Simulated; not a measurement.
# AlClH4N2: a spread of methods and bases

How do the results and run time of AlClH4N2 respond when the settings are drawn wide?

Program: an electronic-structure code, Gaussian basis. Level of theory: the settings change from run to run. These are calculated values, not measurements.

## 1. The molecule

The geometry comes from an earlier relaxation with PBE0-D4 in a triple-zeta def2 set; it is a stationary point, not always the lowest conformer.

SMILES `[NH2][Al]([NH2])[Cl]`, 8 atoms, charge 0, spin multiplicity 1.

Atoms are counted from 1 here; the program's logs count them from 0.

Bond lengths: N1–Al2 1.758 Å, N1–H5 1.006 Å, N1–H6 1.006 Å, Al2–N3 1.758 Å, Al2–Cl4 2.099 Å, N3–H7 1.006 Å, N3–H8 1.006 Å. Angles: Al2–N1–H5 123.6°, Al2–N1–H6 125.8°, H5–N1–H6 110.6°, N1–Al2–N3 123.5°, N1–Al2–Cl4 118.2°, N3–Al2–Cl4 118.2°, Al2–N3–H7 125.8°, Al2–N3–H8 123.6°, H7–N3–H8 110.6°.

## 2. rPW86-PBE/x2c-TZVPPall

Set apart from the defaults: D3(BJ) dispersion.

Contents of in.yaml:

```yaml
crystal:
  periodic: [false, false, false]
  atoms:
    - {symbol: N, position_ang: [-0.490331, 1.487443, -0.172881]}
    - {symbol: Al, position_ang: [-0.217329, -0.236934, -0.376950]}
    - {symbol: N, position_ang: [0.829588, -1.184299, 0.670004]}
    - {symbol: Cl, position_ang: [-1.193692, -1.217166, -1.955114]}
    - {symbol: H, position_ang: [-1.089700, 2.030537, -0.771435]}
    - {symbol: H, position_ang: [-0.082640, 2.067595, 0.540633]}
    - {symbol: H, position_ang: [1.349833, -0.832960, 1.456005]}
    - {symbol: H, position_ang: [0.986471, -2.171416, 0.554037]}
basis:
  gaussian: {orbitals: x2c-TZVPPall}
hamiltonian: {xc: {name: rPW86-PBE}, dispersion: d3bj}
output: {forces: true}
```

Command:

```bash
$ dft run in.yaml --threads 4 --pin off --events-out ev --progress --plain --max-ram 10444MiB
```

What it wrote:

```text
Functional definition: rPW86-PBE
  name "rPW86-PBE"
  cite "Murray, Lee & Langreth, J. Chem. Theory Comput. 5, 2754 (2009) doi:10.1021/ct900365q"
  cite "Perdew, Burke & Ernzerhof, Phys. Rev. Lett. 77, 3865 (1996) doi:10.1103/PhysRevLett.77.3865"
  parent pbe
  exchange = rpw86_x
  correlation = pbe_c
1110 factors; their error is unknown
mean field evaluation 1: about -22224.9087 eV, gradient 1.1e2 eV
mean field evaluation 2: about -22129.5140 eV, gradient 1.9e2 eV
mean field evaluation 4: about -22246.3031 eV, gradient 2.5e1 eV
mean field evaluation 8: about -22247.6311 eV, gradient 8.2e-2 eV
mean field evaluation 16: about -22247.6134 eV, gradient 1.5e-4 eV
mean field -22247.61338122 eV, -817.5847117858 hartree, gradient 2.0e-5 eV, S^2 0.000000; 0 other end points of the search recorded, 0 dependent functions left out
the calculation of the forces begins
reference -22247.61348918 eV, -817.5847157532 hartree; 24, 24 occupied and 178, 178 virtual orbitals, 1110 factors
Total energy: -22247.76407900 eV, -817.5902498272 hartree
Relativity: scalar
Atom 0 at    -0.490331     1.487443    -0.172881 Å, force     0.006868     0.040941     0.022059 eV/Å
Atom 1 at    -0.217329    -0.236934    -0.376950 Å, force    -0.049430    -0.049577    -0.079758 eV/Å
Atom 2 at     0.829588    -1.184299     0.670004 Å, force     0.029426    -0.004609     0.036474 eV/Å
Atom 3 at    -1.193692    -1.217166    -1.955114 Å, force    -0.132749    -0.133250    -0.214489 eV/Å
Atom 4 at    -1.089700     2.030537    -0.771435 Å, force    -0.135672     0.152157    -0.126280 eV/Å
Atom 5 at    -0.082640     2.067595     0.540633 Å, force     0.085096     0.171152     0.165274 eV/Å
Atom 6 at     1.349833    -0.832960     1.456005 Å, force     0.141674     0.056616     0.201406 eV/Å
Atom 7 at     0.986471    -2.171416     0.554037 Å, force     0.054787    -0.233430    -0.004686 eV/Å
Dipole moment:     0.233160     0.234098     0.376924 e Å
```

It took 3.6 s on 4 threads of Arm Neoverse V1, shared host; peak memory 0.28 GiB.

Largest force 0.285 eV/Å, dipole 2.41 D.

## 3. SVWN5/cc-pVTZ

This run has finite nuclei, relativity set to none, high accuracy.

in.yaml, as its differences from that of step 2:

```diff
@@ -12,4 +12,5 @@
 basis:
-  gaussian: {orbitals: x2c-TZVPPall}
-hamiltonian: {xc: {name: rPW86-PBE}, dispersion: d3bj}
+  gaussian: {orbitals: cc-pVTZ, nuclear_model: gaussian}
+hamiltonian: {xc: {name: SVWN5}, pseudopotentials: {relativity: none}}
+accuracy: high
 output: {forces: true}
```

Same command.

What it wrote:

```text
Functional definition: SVWN5
  name "SVWN5"
  cite "Dirac, Proc. Camb. Phil. Soc. 26, 376 (1930) doi:10.1017/S0305004100016108"
  cite "Slater, Phys. Rev. 81, 385 (1951) doi:10.1103/PhysRev.81.385"
  cite "Vosko, Wilk & Nusair, Can. J. Phys. 58, 1200 (1980) doi:10.1139/p80-159"
  exchange = slater_x
  correlation = vwn5_c
3194 factors; integrals over basis functions are off by at most 1.7e-8 eV
mean field evaluation 1: about -22056.7918 eV, gradient 1.1e2 eV
mean field evaluation 2: about -21963.3294 eV, gradient 1.8e2 eV
mean field evaluation 4: about -22076.1165 eV, gradient 2.4e1 eV
mean field evaluation 8: about -22077.3961 eV, gradient 3.5e-1 eV
mean field evaluation 16: about -22077.3908 eV, gradient 9.0e-5 eV
mean field -22077.39083811 eV, -811.3291487077 hartree, gradient 2.3e-8 eV, S^2 0.000000; 0 other end points of the search recorded, 0 dependent functions left out
the calculation of the forces begins
reference -22077.39084205 eV, -811.3291488525 hartree; 24, 24 occupied and 160, 160 virtual orbitals, 3194 factors
Total energy: -22077.39084205 eV, -811.3291488525 hartree
Atom 0 at    -0.490331     1.487443    -0.172881 Å, force     0.073415    -0.469517    -0.056764 eV/Å
Atom 1 at    -0.217329    -0.236934    -0.376950 Å, force     0.005958     0.006034     0.009780 eV/Å
Atom 2 at     0.829588    -1.184299     0.670004 Å, force    -0.285263     0.256710    -0.285861 eV/Å
Atom 3 at    -1.193692    -1.217166    -1.955114 Å, force     0.006452     0.006503     0.010512 eV/Å
Atom 4 at    -1.089700     2.030537    -0.771435 Å, force    -0.282644     0.220154    -0.294077 eV/Å
Atom 5 at    -0.082640     2.067595     0.540633 Å, force     0.201512     0.246138     0.339739 eV/Å
Atom 6 at     1.349833    -0.832960     1.456005 Å, force     0.230347     0.187489     0.358320 eV/Å
Atom 7 at     0.986471    -2.171416     0.554037 Å, force     0.050224    -0.453511    -0.081650 eV/Å
Dipole moment:     0.254287     0.255310     0.411078 e Å
```

Wall time 6.5 s (4 threads of Arm Neoverse V1, shared host); peak memory 0.74 GiB.

Largest force 0.479 eV/Å, dipole 2.63 D.

## 4. RPBE/def2-mTZVPP

in.yaml, as its differences from that of step 3:

```diff
@@ -12,5 +12,4 @@
 basis:
-  gaussian: {orbitals: cc-pVTZ, nuclear_model: gaussian}
-hamiltonian: {xc: {name: SVWN5}, pseudopotentials: {relativity: none}}
-accuracy: high
+  gaussian: {orbitals: def2-mTZVPP}
+hamiltonian: {xc: {name: RPBE}}
 output: {forces: true}
```

The command is unchanged.

What it wrote:

```text
Functional definition: RPBE
  name "RPBE"
  cite "Hammer, Hansen & Nørskov, Phys. Rev. B 59, 7413 (1999) doi:10.1103/PhysRevB.59.7413"
  cite "Perdew, Burke & Ernzerhof, Phys. Rev. Lett. 77, 3865 (1996) doi:10.1103/PhysRevLett.77.3865"
  parameter kappa = 0.804
  parameter beta = 0.06672455060314922
  exchange = rpbe_x(kappa = kappa, mu = beta*pi^2/3)
  correlation = pbe_c(beta = beta)
1033 factors; their error is unknown
mean field evaluation 1: about -22150.5650 eV, gradient 9.8e1 eV
mean field evaluation 2: about -22071.9502 eV, gradient 1.7e2 eV
mean field evaluation 4: about -22167.7002 eV, gradient 1.9e1 eV
mean field evaluation 8: about -22168.4934 eV, gradient 2.3e-1 eV
mean field evaluation 16: about -22168.4700 eV, gradient 4.5e-4 eV
mean field -22168.46997394 eV, -814.6762452137 hartree, gradient 8.1e-5 eV, S^2 0.000000; 0 other end points of the search recorded, 0 dependent functions left out
the calculation of the forces begins
reference -22168.47000853 eV, -814.6762464848 hartree; 24, 24 occupied and 93, 93 virtual orbitals, 1033 factors
Total energy: -22168.47000853 eV, -814.6762464848 hartree
Atom 0 at    -0.490331     1.487443    -0.172881 Å, force    -0.026439     0.175750     0.022592 eV/Å
Atom 1 at    -0.217329    -0.236934    -0.376950 Å, force    -0.063143    -0.063350    -0.101939 eV/Å
Atom 2 at     0.829588    -1.184299     0.670004 Å, force     0.107294    -0.094696     0.107916 eV/Å
Atom 3 at    -1.193692    -1.217166    -1.955114 Å, force    -0.267758    -0.268794    -0.432713 eV/Å
Atom 4 at    -1.089700     2.030537    -0.771435 Å, force    -0.248579     0.268013    -0.234667 eV/Å
Atom 5 at    -0.082640     2.067595     0.540633 Å, force     0.160791     0.288400     0.300817 eV/Å
Atom 6 at     1.349833    -0.832960     1.456005 Å, force     0.244551     0.118628     0.354438 eV/Å
Atom 7 at     0.986471    -2.171416     0.554037 Å, force     0.093283    -0.423951    -0.016443 eV/Å
Dipole moment:     0.246525     0.247515     0.398524 e Å
```

It took 0.95 s on 4 threads of Arm Neoverse V1, shared host.

Largest force 0.575 eV/Å, dipole 2.55 D.

## 5. SVWN5/6-31G

Options: charge +1, multiplicity 2, density fitting with def2-universal-jkfit.

in.yaml, as its differences from that of step 4:

```diff
@@ -12,4 +12,5 @@
 basis:
-  gaussian: {orbitals: def2-mTZVPP}
-hamiltonian: {xc: {name: RPBE}}
-output: {forces: true}
+  gaussian: {orbitals: 6-31G, fitting: {mean_field: def2-universal-jkfit}}
+total_charge: 1
+magnetization: {spin_polarized: true, initial_magnetization: 1}
+hamiltonian: {xc: {name: SVWN5}}
```

Same command.

What it wrote:

```text
Functional definition: SVWN5
  name "SVWN5"
  cite "Dirac, Proc. Camb. Phil. Soc. 26, 376 (1930) doi:10.1017/S0305004100016108"
  cite "Slater, Phys. Rev. 81, 385 (1951) doi:10.1103/PhysRev.81.385"
  cite "Vosko, Wilk & Nusair, Can. J. Phys. 58, 1200 (1980) doi:10.1139/p80-159"
  exchange = slater_x
  correlation = vwn5_c
482 factors; integrals over basis functions are off by at most 2.2e-2 eV
mean field evaluation 1: about -22030.8429 eV, gradient 8.3e1 eV
mean field evaluation 2: about -21912.9155 eV, gradient 1.4e2 eV
mean field evaluation 4: about -22057.9861 eV, gradient 2.6e1 eV
mean field evaluation 8: about -22061.4406 eV, gradient 1.3e1 eV
mean field evaluation 16: about -22062.8197 eV, gradient 2.4e0 eV
mean field evaluation 32: about -22062.8639 eV, gradient 2.7e-5 eV
mean field evaluation 64: about -22062.8638 eV, gradient 5.9e-7 eV
mean field -22062.86387821 eV, -810.7952927781 hartree, gradient 1.0e-6 eV, S^2 0.754582; 8 other end points of the search recorded, 0 dependent functions left out
reference -22062.86391607 eV, -810.7952941694 hartree; 24, 23 occupied and 28, 29 virtual orbitals, 482 factors
Total energy: -22062.86391607 eV, -810.7952941694 hartree
```

Wall time 1.8 s (4 threads of Arm Neoverse V1, shared host).

⟨S²⟩ 0.755.

## 6. revPBE0/STO-3G

Options: multiplicity 3, restricted open-shell orbitals, a point charge of -1.00 e beside it.

in.yaml, as its differences from that of step 5:

```diff
@@ -12,5 +12,4 @@
 basis:
-  gaussian: {orbitals: 6-31G, fitting: {mean_field: def2-universal-jkfit}}
-total_charge: 1
-magnetization: {spin_polarized: true, initial_magnetization: 1}
-hamiltonian: {xc: {name: SVWN5}}
+  gaussian: {orbitals: STO-3G, point_charges: [{charge: -1.00, position_ang: [4.488, -0.221, 0.871]}]}
+magnetization: {spin_polarized: false, initial_magnetization: 2}
+hamiltonian: {xc: {name: revPBE0}}
```

Launched as before.

What it wrote:

```text
Functional definition: revPBE0
  name "revPBE0"
  cite "Zhang & Yang, Phys. Rev. Lett. 80, 890 (1998) doi:10.1103/PhysRevLett.80.890"
  cite "Adamo & Barone, J. Chem. Phys. 110, 6158 (1999) doi:10.1063/1.478522"
  cite "Perdew, Burke & Ernzerhof, Phys. Rev. Lett. 77, 3865 (1996) doi:10.1103/PhysRevLett.77.3865"
  parameter a = 0.25
  parameter kappa = 1.245
  parameter beta = 0.06672455060314922
  exchange = (1 - a)*pbe_x(kappa = kappa, mu = beta*pi^2/3) + a*exact_x
  correlation = pbe_c(beta = beta)
378 factors; integrals over basis functions are off by at most 6.1e-5 eV
mean field evaluation 1: about -21899.9792 eV, gradient 2.5e1 eV
mean field evaluation 2: about -21899.9800 eV, gradient 2.5e1 eV
mean field evaluation 4: about -21899.0482 eV, gradient 1.7e1 eV
mean field evaluation 8: about -21902.1264 eV, gradient 1.4e1 eV
mean field evaluation 16: about -21903.0213 eV, gradient 2.7e-5 eV
mean field evaluation 32: about -21896.2322 eV, gradient 2.6e1 eV
mean field -21903.02128173 eV, -804.9211857025 hartree, gradient 2.7e-5 eV, S^2 2.000000; 4 other end points of the search recorded, 0 dependent functions left out
reference -21903.02130394 eV, -804.9211865189 hartree; 25, 23 occupied and 7, 9 virtual orbitals, 378 factors
Total energy: -21903.02130394 eV, -804.9211865189 hartree
```

Run time: 1.4 s. Hardware: 4 threads of Arm Neoverse V1, shared host.

(Part 1 of 2 ends here.)
